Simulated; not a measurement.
# Co3Ge2: a scan of the volume

The task, for Co3Ge2: follow energy and moments against volume.

Computed with an electronic-structure code (DFT PBEsol, scalar-relativistic, plane waves, PAW, unless a step's input says otherwise).

3 further runs of the same task are left out: 3 that didn't finish.

### 1 Starting point

Symmetry: P-6m2, No. 187, hexagonal system. The conventional cell has a = 3.902 Å, b = 3.902 Å, c = 4.840 Å, α = 90.00°, β = 90.00°, γ = 120.00°. Co (site symmetry 3m) has 5 Co at 2.35 to 2.58 Å and 6 Ge at 2.54 to 2.58 Å as nearest neighbours. Co (site symmetry -6m2) has 5 Ge at 2.25 to 2.42 Å and 6 Co at 2.58 Å as nearest neighbours. Ge (site symmetry -6m2) has 8 Co at 2.42 to 2.54 Å as nearest neighbours. Ge (site symmetry -6m2) is surrounded by 9 Co at 2.25 to 2.58 Å.

As a file:

```
CELL_PARAMETERS angstrom
3.90240 0.00000 0.00000
-1.95120 3.37958 0.00000
0.00000 0.00000 4.84032
ATOMIC_POSITIONS crystal
Co 0.66667 0.33333 0.24227
Co 0.66667 0.33333 0.75773
Co 0.00000 0.00000 0.50000
Ge 0.00000 0.00000 0.00000
Ge 0.33333 0.66667 0.50000
```

The structure comes from the Materials Project (structure only); it is used as listed.

### 2 The base run, which the others are set against

File input.yaml:

```yaml
crystal:
  lattice:
    - [3.9024008337, 0.0, 0.0]
    - [-1.9512004168, 3.3795782577, 0.0]
    - [0.0, 0.0, 4.84032033]
  atoms:
    - { symbol: Co, position: [0.66666667, 0.33333333, 0.24226979], spin: 0.94 }
    - { symbol: Co, position: [0.66666667, 0.33333333, 0.75773021], spin: 0.94 }
    - { symbol: Co, position: [0.0, 0.0, 0.5], spin: 0.51 }
    - { symbol: Ge, position: [0.0, 0.0, 0.0] }
    - { symbol: Ge, position: [0.33333333, 0.66666667, 0.5] }
basis:
  ecutwfc: 420
kpoints:
  mp_grid: { grid: [12, 12, 8] }
hamiltonian:
  xc: pbesol
scf:
  occupations: { method: gaussian, width: 0.1 }
output:
  forces: true
  stress: true
  eigenvalues: true
  populations: true
magnetization:
  spin_polarized: true
```


### 3 V/V0 = 0.8, start: antiparallel moments

File input.yaml:

```yaml
crystal:
  lattice:
    - [3.6226680268, 0.0, 0.0]
    - [-1.8113340134, 3.1373225407, 0.0]
    - [0.0, 0.0, 4.493355359]
  atoms:
    - { symbol: Co, position: [0.6666666667, 0.3333333333, 0.24226979], spin: 3.0 }
    - { symbol: Co, position: [0.6666666667, 0.3333333333, 0.75773021], spin: 3.0 }
    - { symbol: Co, position: [0.0, 0.0, 0.5], spin: -3.0 }
    - { symbol: Ge, position: [0.0, 0.0, 0.0] }
    - { symbol: Ge, position: [0.3333333333, 0.6666666667, 0.5] }
basis:
  ecutwfc: 420
kpoints:
  mp_grid: { grid: [12, 12, 8] }
hamiltonian:
  xc: pbesol
scf:
  occupations: { method: gaussian, width: 0.1 }
  lower_state_search: "off"
output:
  forces: true
  stress: true
  eigenvalues: true
  populations: true
magnetization:
  spin_polarized: true
```

Started as:

```console
$ dft run input.yaml --threads 1 --pin off --max-ram 2560MiB --backend cpu --events-out ev --progress --plain --runs-dir out
```

The program printed, shortened:

```text
Warning: RAYON_NUM_THREADS=1 ignored (pool sized by the plan → 1); use --threads N
[...]
Pseudopotentials: kind: paw
Pseudopotential: Co, paw, valence charge 17, recommended cutoff 420 eV (normal), Co.paw
Pseudopotential: Ge, paw, valence charge 14, recommended cutoff 420 eV (normal), Ge.paw
Functional definition: PBEsol
[...]
Crystal: 5 atoms, lattice volume = 51.069 Å³
Basis set: ecut = 420 eV, 987 PW (Γ), exchange–correlation on 50×50×64 points (8 copies of the dense FFT grid, shifted against one another)
Bands: 53, of which v1, the nominal top of the filled ones, is band 40 counted from 1 (39 counted from 0)
Symmetry: 12 space group operations
Space group: P-6m2 (ITA 187), of the structure as read, at distance tolerance 3.7e-5 Å
Magnetic group: BNS 187.209 (UNI 1439), of the structure as read, at distance tolerance 3.7e-5 Å
k-points: 95 of 1152 (time reversal used)
[...]
Starting moments: Σ|m| = 9 μB on 3 of 5 sites
[...]
SCF iter   1: F=—  HF=-23783.737966 eV  |F-HF|=—  |Δ(HF+E_count)|=         —  Δρ=2.18e-1 (↑2.18e-1 ↓1.50e-1)  dr2=7.89e0  dr2_m=1.50e1  M=2.025 μB ∫|m|=3.920 μB  β_m=0.30  ethr=3.10e-3  ⟨swp⟩=6.0  Hψ=36473  notcnv=0  defer=41
[...]
spin=Collinear: Kerker preconditioning applied to the charge; magnetization (m = ρ↑ − ρ↓) channel mixes plain (no charge-response kernel on spin).
[...]
SCF converged after 20 iterations
an eigenvalue changed by more than its tolerance at an iteration that met the thresholds in force, so the SCF went on 1 time: the last check found none over its tolerance
Magnetization: 0.8650 μB (39.9325 up, 39.0675 down)
Absolute magnetization: 0.9775 μB (∫|ρ↑−ρ↓|, with the PAW one-centre terms)
Spin contamination: 0.0105 ħ² per cell (⟨S²⟩ above its minimum at these occupations)
Per-site moments (μB) at R_I (Å): [(0.3532680825236312, 0.8980985138567515), (0.3532680825236312, 0.8980985138567515), (0.19059049286732466, 0.8627636986906361), (-0.008414432070441655, 0.92675454279375), (-0.007516944904230924, 0.8627636986906361)]
Free energy (F): -23785.022243 eV
[...]
E sigma→0 (E₀):  -23785.011892 eV
Entropy (-TS):   -0.020703 eV (-4.141 meV/atom)
Fermi energy:    20.855326 eV
[...]
--- Forces (eV/Å), atoms counted from 1 ---
  atom   1  Co     0.00000000    -0.00000000     0.17658953
  atom   2  Co     0.00000000    -0.00000000    -0.17658953
  atom   3  Co     0.00000000     0.00000000     0.00000000
  atom   4  Ge    -0.00000000     0.00000000     0.00000000
  atom   5  Ge     0.00000000    -0.00000000     0.00000000
[...]
--- Stress (GPa, compression-positive) ---
       59.666188       0.000000      -0.000000
        0.000000      59.666188      -0.000000
       -0.000000      -0.000000      62.439140
  P = ⅓ Tr σ = 60.5905 GPa (605.905 kbar)
--- Band table (eV; the first three rows and the last of 190) ---
[...]
--- Löwdin populations: 5 sites ---
  site symbol       q [e]    m [muB]
     0     Co     16.6181     0.3605
     1     Co     16.6181     0.3605
     2     Co     16.7030     0.1948
     3     Ge     14.2944    -0.0154
     4     Ge     14.2453    -0.0204
  spilling = 0.006596 (of n_electrons = 79.000000)
```

Wall time 92 s (1 thread of Intel Xeon Platinum 8259CL at 2.50GHz (Skylake/Cascade Lake), shared host); peak memory 0.68 GiB.

Result: -4757.0024 eV/atom at zero smearing, pressure 60.59 GPa, largest force 0.177 eV/Å and no gap on the mesh. Site moments in spheres: Co +0.35 (×2), Co +0.19 μB; cell moment 0.87 μB. The log warns that the starting moments were lost.

### 4 V/V0 = 0.86, start: antiparallel moments

input.yaml: that of step 3 with these lines changed.

```diff
@@ -2,5 +2,5 @@
   lattice:
-    - [3.6226680268, 0.0, 0.0]
-    - [-1.8113340134, 3.1373225407, 0.0]
-    - [0.0, 0.0, 4.493355359]
+    - [3.7110604284, 0.0, 0.0]
+    - [-1.8555302142, 3.213872606, 0.0]
+    - [0.0, 0.0, 4.6029923637]
   atoms:
```

Started as:

```console
$ dft run input.yaml --threads 1 --pin off --max-ram 2560MiB --backend cpu --events-out ev --progress --plain --runs-dir out
```

The program printed:

```text
Warning: RAYON_NUM_THREADS=1 ignored (pool sized by the plan → 1); use --threads N
Engine: dft, x86_64-unknown-linux-gnu
[... 4 set-up lines as earlier in the session ...]
  exchange = pbesol_x
  correlation = pbesol_c
Crystal: 5 atoms, lattice volume = 54.899 Å³
Basis set: ecut = 420 eV, 1083 PW (Γ), exchange–correlation on 50×50×64 points (8 copies of the dense FFT grid, shifted against one another)
Bands: 53, of which v1, the nominal top of the filled ones, is band 40 counted from 1 (39 counted from 0)
[... 1 set-up line as earlier in the session ...]
Space group: P-6m2 (ITA 187), of the structure as read, at distance tolerance 3.8e-5 Å
Magnetic group: BNS 187.209 (UNI 1439), of the structure as read, at distance tolerance 3.8e-5 Å
k-points: 95 of 1152 (time reversal used)
Non-local potential: Co, projectors of the file, l = 0: 3, l = 1: 2, l = 2: 3, l = 3: 1
Non-local potential: Ge, projectors of the file, l = 0: 2, l = 1: 2, l = 2: 3, l = 3: 1
PAW form: soft (Blöchl's): semilocal exchange-correlation on the pseudo side does not see the compensation charge
PAW frozen core: Co, regenerated for the run's functional, and the local potential with it (the file was generated under x = pbe(κ = 0.804, μ = 0.2195149727645171), c = pbe(β = 0.06672455060314922))
PAW frozen core: Ge, regenerated for the run's functional, and the local potential with it (the file was generated under x = pbe(κ = 0.804, μ = 0.2195149727645171), c = pbe(β = 0.06672455060314922))
PAW one-centre angular grid: Co, 590 points (default); XC on 64 Gauss nodes
PAW one-centre angular grid: Ge, 590 points (default); XC on 64 Gauss nodes
Initial density: superposition of atomic densities (chi_scale 0.1, normalization cell)
Starting moments: Σ|m| = 9 μB on 3 of 5 sites
Initial wavefunctions: pseudopotential atomic-orbital guess
Functional: x = pbesol(κ = 0.804, μ = 0.12345679012345678), c = pbesol(β = 0.046)
SCF iter   1: F=—  HF=-23785.019119 eV  |F-HF|=—  |Δ(HF+E_count)|=         —  Δρ=2.01e-1 (↑2.01e-1 ↓1.37e-1)  dr2=7.76e0  dr2_m=1.36e1  M=2.155 μB ∫|m|=4.177 μB  β_m=0.30  ethr=3.10e-3  ⟨swp⟩=5.9  Hψ=35531  notcnv=0  defer=95
preconditioner: auto → Kerker (q_TF=auto, 2.899 Å⁻¹)  [metal: Δε(μ)=0.005 eV  Ē_g=18.205 eV  σ=0.100 eV  W_gap=0.03  n_scr=22 (ndim 8)  ℏωp=37.2 eV  f_vac=0.000  D(μ)=3.72/eV (n_scr^D=40)]
spin=Collinear: Kerker preconditioning applied to the charge; magnetization (m = ρ↑ − ρ↓) channel mixes plain (no charge-response kernel on spin).
SCF iter   2: F=—  HF=-23784.525156 eV  |F-HF|=—  |Δ(HF+E_count)|=   4.94e-1  Δρ=1.94e-1 (↑1.26e-1 ↓1.94e-1)  dr2=3.66e0  dr2_m=1.25e1  M=1.500 μB ∫|m|=4.311 μB  β_m=0.30  ethr=3.10e-3  ⟨swp⟩=2.1  Hψ=14543  notcnv=0  defer=1275
Mixer restart at iter 2: flushing history
spin-set hold released at iteration 2 (the charge has settled, or the pull on large starting moments outlasts its swing): the magnetisation degrees of freedom join the quasi-Newton model from the next iteration; the mixer history was flushed
SCF iter   3: F=—  HF=-23785.197892 eV  |F-HF|=—  |Δ(HF+E_count)|=   6.73e-1  Δρ=1.73e-1 (↑1.73e-1 ↓8.64e-2)  dr2=5.46e0  dr2_m=8.27e0  M=2.241 μB ∫|m|=3.989 μB  β_m=0.58  ethr=3.10e-3  ⟨swp⟩=2.1  Hψ=13806  notcnv=0  defer=1233
SCF iter   4: F=—  HF=-23787.214333 eV  |F-HF|=—  |Δ(HF+E_count)|=    2.02e0  Δρ=2.44e-1 (↑8.69e-2 ↓2.44e-1)  dr2=3.56e1  dr2_m=6.34e0  M=0.499 μB ∫|m|=2.704 μB  β_m=0.22  ethr=3.10e-3  ⟨swp⟩=2.8  Hψ=16976  notcnv=0  defer=1225  recentre
SCF iter   5: F=—  HF=-23785.674254 eV  |F-HF|=—  |Δ(HF+E_count)|=    1.54e0  Δρ=9.46e-2 (↑9.46e-2 ↓7.04e-2)  dr2=1.11e0  dr2_m=3.29e0  M=1.768 μB ∫|m|=3.152 μB  β_m=0.43  ethr=3.10e-3  ⟨swp⟩=2.1  Hψ=15411  notcnv=0  defer=1244
SCF iter   6: F=—  HF=-23786.090496 eV  |F-HF|=—  |Δ(HF+E_count)|=   4.16e-1  Δρ=1.45e-2 (↑1.20e-2 ↓1.45e-2)  dr2=4.38e-2  dr2_m=7.73e-2  M=1.364 μB ∫|m|=1.622 μB  β_m=0.58  ethr=1.40e-3  ⟨swp⟩=2.6  Hψ=15253  notcnv=0  defer=1206
SCF iter   7: F=—  HF=-23786.112329 eV  |F-HF|=—  |Δ(HF+E_count)|=   2.18e-2  Δρ=7.23e-3 (↑7.19e-3 ↓7.23e-3)  dr2=7.12e-2  dr2_m=8.49e-3  M=1.294 μB ∫|m|=1.510 μB  β_m=0.79  ethr=5.54e-5  ⟨swp⟩=2.0  Hψ=16392  notcnv=0  defer=1201
SCF iter   8: F=—  HF=-23786.114787 eV  |F-HF|=—  |Δ(HF+E_count)|=   2.46e-3  Δρ=8.66e-3 (↑2.26e-3 ↓8.66e-3)  dr2=3.45e-2  dr2_m=7.65e-3  M=1.284 μB ∫|m|=1.468 μB  β_m=0.66  ethr=5.54e-5  ⟨swp⟩=2.0  Hψ=13432  notcnv=0  defer=1201
SCF iter   9: F=—  HF=-23786.113685 eV  |F-HF|=—  |Δ(HF+E_count)|=   1.10e-3  Δρ=4.70e-3 (↑1.02e-3 ↓4.70e-3)  dr2=1.13e-2  dr2_m=2.55e-3  M=1.284 μB ∫|m|=1.469 μB  β_m=0.83  ethr=4.37e-5  ⟨swp⟩=2.1  Hψ=11285  notcnv=0  defer=1194
SCF iter  10: F=—  HF=-23786.114438 eV  |F-HF|=—  |Δ(HF+E_count)|=   7.53e-4  Δρ=2.83e-3 (↑1.10e-3 ↓2.83e-3)  dr2=4.76e-3  dr2_m=7.26e-4  M=1.253 μB ∫|m|=1.433 μB  β_m=0.88  ethr=1.43e-5  ⟨swp⟩=1.4  Hψ=9281  notcnv=0  defer=1194
SCF iter  11: F=—  HF=-23786.113854 eV  |F-HF|=—  |Δ(HF+E_count)|=   5.84e-4  Δρ=1.02e-3 (↑8.23e-4 ↓1.02e-3)  dr2=7.60e-5  dr2_m=4.04e-4  M=1.247 μB ∫|m|=1.424 μB  β_m=0.76  ethr=6.03e-6  ⟨swp⟩=2.5  Hψ=13360  notcnv=0  defer=1190
SCF iter  12: F=—  HF=-23786.113853 eV  |F-HF|=—  |Δ(HF+E_count)|=   9.11e-7  Δρ=7.23e-4 (↑7.23e-4 ↓5.29e-4)  dr2=3.20e-5  dr2_m=1.80e-4  M=1.237 μB ∫|m|=1.411 μB  β_m=0.88  ethr=9.62e-8  ⟨swp⟩=2.0  Hψ=16270  notcnv=0  defer=1189
SCF iter  13: F=—  HF=-23786.113923 eV  |F-HF|=—  |Δ(HF+E_count)|=   6.97e-5  Δρ=4.67e-4 (↑4.67e-4 ↓3.23e-4)  dr2=2.33e-4  dr2_m=3.64e-6  M=1.224 μB ∫|m|=1.395 μB  β_m=0.94  ethr=4.05e-8  ⟨swp⟩=2.1  Hψ=15381  notcnv=0  defer=1189
SCF iter  14: F=—  HF=-23786.113914 eV  |F-HF|=—  |Δ(HF+E_count)|=   8.67e-6  Δρ=5.16e-4 (↑3.89e-4 ↓5.16e-4)  dr2=3.43e-4  dr2_m=5.20e-6  M=1.224 μB ∫|m|=1.394 μB  β_m=0.87  ethr=4.05e-8  ⟨swp⟩=2.0  Hψ=16473  notcnv=0  defer=1189
SCF iter  15: F=—  HF=-23786.113902 eV  |F-HF|=—  |Δ(HF+E_count)|=   1.15e-5  Δρ=2.60e-4 (↑1.79e-4 ↓2.60e-4)  dr2=8.27e-5  dr2_m=1.57e-6  M=1.223 μB ∫|m|=1.393 μB  β_m=0.93  ethr=4.05e-8  ⟨swp⟩=1.7  Hψ=9666  notcnv=0  defer=1189
SCF iter  16: F=—  HF=-23786.113894 eV  |F-HF|=—  |Δ(HF+E_count)|=   8.21e-6  Δρ=3.37e-5 (↑1.80e-5 ↓3.37e-5)  dr2=9.57e-7  dr2_m=3.78e-8  M=1.223 μB ∫|m|=1.393 μB  β_m=0.77  ethr=4.05e-8  ⟨swp⟩=1.5  Hψ=9139  notcnv=0  defer=1189
SCF iter  17: F=—  HF=-23786.113894 eV  |F-HF|=—  |Δ(HF+E_count)|=   1.16e-7  Δρ=2.90e-5 (↑1.85e-5 ↓2.90e-5)  dr2=1.00e-6  dr2_m=2.13e-8  M=1.223 μB ∫|m|=1.393 μB  β_m=0.88  ethr=1.21e-9  ⟨swp⟩=2.3  Hψ=13054  notcnv=0  defer=1189
SCF iter  18: F=—  HF=-23786.113894 eV  |F-HF|=—  |Δ(HF+E_count)|=   4.11e-8  Δρ=9.38e-6 (↑7.51e-6 ↓9.38e-6)  dr2=1.33e-7  dr2_m=1.73e-9  M=1.223 μB ∫|m|=1.393 μB  β_m=0.76  ethr=1.21e-9  ⟨swp⟩=1.0  Hψ=8851  notcnv=0  defer=1189
iter 19 met the thresholds in force, and the SCF goes on: an eigenvalue changes by 0.92 meV, over its tolerance of 0.50 meV (output.eigenvalues, Limitations)
SCF iter  19: F=-23786.113894 eV  HF=-23786.113894 eV  |F-HF|=3.20e-8  |Δ(HF+E_count)|=   1.10e-8  Δρ=5.47e-6 (↑4.28e-6 ↓5.47e-6)  dr2=3.76e-8  dr2_m=4.12e-10  M=1.223 μB ∫|m|=1.393 μB  β_m=0.87  ethr=1.27e-10  ⟨swp⟩=9.4  Hψ=39425  notcnv=0
SCF iter  20: F=-23786.113894 eV  HF=-23786.113894 eV  |F-HF|=5.20e-10  |Δ(HF+E_count)|=   1.82e-9  Δρ=5.08e-7 (↑5.08e-7 ↓4.55e-7)  dr2=6.40e-10  dr2_m=7.38e-12  M=1.223 μB ∫|m|=1.393 μB  ethr=4.75e-11  ⟨swp⟩=2.0  Hψ=26913  notcnv=0
SCF 1 converged in 20 iterations: F = -23786.113894 eV  dr2 = 6.40e-10
SCF converged after 20 iterations
an eigenvalue changed by more than its tolerance at an iteration that met the thresholds in force, so the SCF went on 1 time: the last check found none over its tolerance
Magnetization: 1.2228 μB (40.1114 up, 38.8886 down)
Absolute magnetization: 1.3934 μB (∫|ρ↑−ρ↓|, with the PAW one-centre terms)
Spin contamination: 0.0186 ħ² per cell (⟨S²⟩ above its minimum at these occupations)
Per-site moments (μB) at R_I (Å): [(0.5067515460993718, 0.9200119444932924), (0.5067515460993718, 0.9200119444932924), (0.26408448377028276, 0.8838149666463646), (-0.012935455161222383, 0.9493671750131252), (-0.011154561375461261, 0.8838149666463646)]
Free energy (F): -23786.113894 eV
Harris-Foulkes:  -23786.113894 eV  (|F-HF|=5.20e-10)
Internal energy: -23786.092953 eV  (E = F + TS)
E sigma→0 (E₀):  -23786.103423 eV
Entropy (-TS):   -0.020941 eV (-4.188 meV/atom)
Fermi energy:    19.157230 eV
--- Per-component energies (eV) ---
  E_band       = -712.864659
  E_kinetic    = 1615.930645
  E_local      = -12892.508625  (includes V_loc(G=0)·N_el)
  E_nonlocal   = 2224.378057
  E_hartree    = 5605.272546
  E_xc         = -634.281668
  E_vxc        = -757.866680  (∫ρ·V_xc dr)
  E_paw        = -8419.932682  (= ΣΔE_a)
  E_vpaw       = -2113.344614  (= ΣTr[D̂ρ^β])
  E_aug_tail   = 0.000730  (compensation charges beyond the density's cutoff)
  E_ewald      = -11287.353087
  E_core_change = 2.401130  (= ΣΔE_core)
  E_smearing   = -0.020941  (= −TS)
  E_closure    = 0.000000  (closes the sum)
  Σ components = -23786.113894   (vs F -23786.113894, Δ=0.00e0)
--- Forces (eV/Å), atoms counted from 1 ---
  atom   1  Co     0.00000000     0.00000000     0.10097246
  atom   2  Co     0.00000000     0.00000000    -0.10097246
  atom   3  Co    -0.00000000     0.00000000     0.00000000
  atom   4  Ge     0.00000000    -0.00000000     0.00000000
  atom   5  Ge     0.00000000     0.00000000     0.00000000
  max |Σ_I F_I| component: 1.85e-16 eV/Å
--- Stress (GPa, compression-positive) ---
       32.092935      -0.000000       0.000000
        0.000000      32.092935       0.000000
        0.000000       0.000000      33.184840
  P = ⅓ Tr σ = 32.4569 GPa (324.569 kbar)
--- Band table (eV; the first three rows and the last of 190) ---
  k-point 0 ↑: bands = ["-75.7174", "-75.6652", "-75.6341", "-39.5806", "-39.2280", "-39.2280", "-39.2094", "-39.1369", "-38.9868", "-38.9868", "-38.9671", "-38.9671", "-5.4413", "-5.4047", "-5.4047", "-5.3613", "-5.3613", "-5.2378", "-5.1954", "-5.1954", "-5.1865", "-5.1865", "5.5997", "10.9415", "12.8591", "13.8136", "13.8136", "15.2917", "15.8506", "15.8506", "15.8831", "15.8831", "16.9748", "16.9748", "18.2714", "18.2714", "18.5630", "18.9275", "18.9275", "20.4785", "22.1205", "22.1205", "23.2085", "24.0014", "24.0014", "24.4038", "26.5135", "26.5135", "26.9575", "29.8794", "29.8794", "31.0518", "32.1730"]
  k-point 1 ↑: bands = ["-75.7159", "-75.6658", "-75.6349", "-39.5667", "-39.2276", "-39.2276", "-39.2164", "-39.1442", "-38.9886", "-38.9886", "-38.9658", "-38.9658", "-5.4410", "-5.4042", "-5.4042", "-5.3618", "-5.3618", "-5.2355", "-5.1958", "-5.1958", "-5.1860", "-5.1860", "5.7071", "10.3782", "13.3158", "13.8492", "13.8492", "15.4076", "15.6188", "15.6188", "16.1028", "16.1028", "16.9295", "16.9295", "18.2981", "18.2981", "18.5238", "18.8725", "18.8725", "20.5185", "22.2734", "22.2734", "23.3091", "24.0276", "24.0276", "24.1205", "26.3541", "26.3541", "27.1709", "29.1626", "29.1626", "30.7814", "32.4448"]
  k-point 2 ↑: bands = ["-75.7122", "-75.6675", "-75.6369", "-39.5280", "-39.2429", "-39.2266", "-39.2266", "-39.1575", "-38.9922", "-38.9922", "-38.9632", "-38.9632", "-5.4404", "-5.4030", "-5.4030", "-5.3629", "-5.3629", "-5.2300", "-5.1965", "-5.1965", "-5.1850", "-5.1850", "6.0227", "9.3780", "13.9463", "13.9463", "13.9878", "15.3669", "15.3669", "15.7330", "16.3218", "16.3218", "16.8287", "16.8287", "18.3359", "18.3550", "18.3550", "18.7361", "18.7361", "20.6576", "22.6822", "22.6822", "23.4211", "23.8769", "24.0945", "24.0945", "26.0236", "26.0236", "27.4656", "27.9748", "27.9748", "30.1968", "31.7733"]
  k-point 94 ↓: bands = ["-75.3709", "-75.0665", "-75.0473", "-38.9275", "-38.9273", "-38.8439", "-38.7613", "-38.6249", "-38.4517", "-38.4384", "-38.4358", "-38.4172", "-5.4287", "-5.4100", "-5.4072", "-5.3818", "-5.3716", "-5.2162", "-5.2080", "-5.2051", "-5.1854", "-5.1841", "9.3652", "10.1191", "12.4223", "13.2753", "13.5877", "14.1277", "15.2880", "16.5162", "16.5723", "16.8294", "16.9423", "17.2277", "17.6864", "17.8037", "18.1726", "18.7707", "18.7959", "19.0231", "19.3680", "19.4346", "20.4712", "25.9794", "27.2384", "28.3717", "29.0756", "29.4563", "30.2598", "31.0897", "31.0943", "31.3473", "31.4306"]
--- Löwdin populations: 5 sites ---
  site symbol       q [e]    m [muB]
     0     Co     16.5938     0.5152
     1     Co     16.5938     0.5152
     2     Co     16.6779     0.2686
     3     Ge     14.3276    -0.0243
     4     Ge     14.2850    -0.0293
  spilling = 0.006608 (of n_electrons = 79.000000)
```

It took 1.8 min on 1 thread of Intel Xeon Platinum 8259CL at 2.50GHz (Skylake/Cascade Lake), shared host; peak memory 0.68 GiB.

This run gives -4757.2207 eV/atom at zero smearing, pressure 32.46 GPa, largest force 0.101 eV/Å and no gap on the mesh. Site moments in spheres: Co +0.51 (×2), Co +0.26 μB; cell moment 1.22 μB. The log warns that the starting moments were lost.

[end of part 1 of 2]
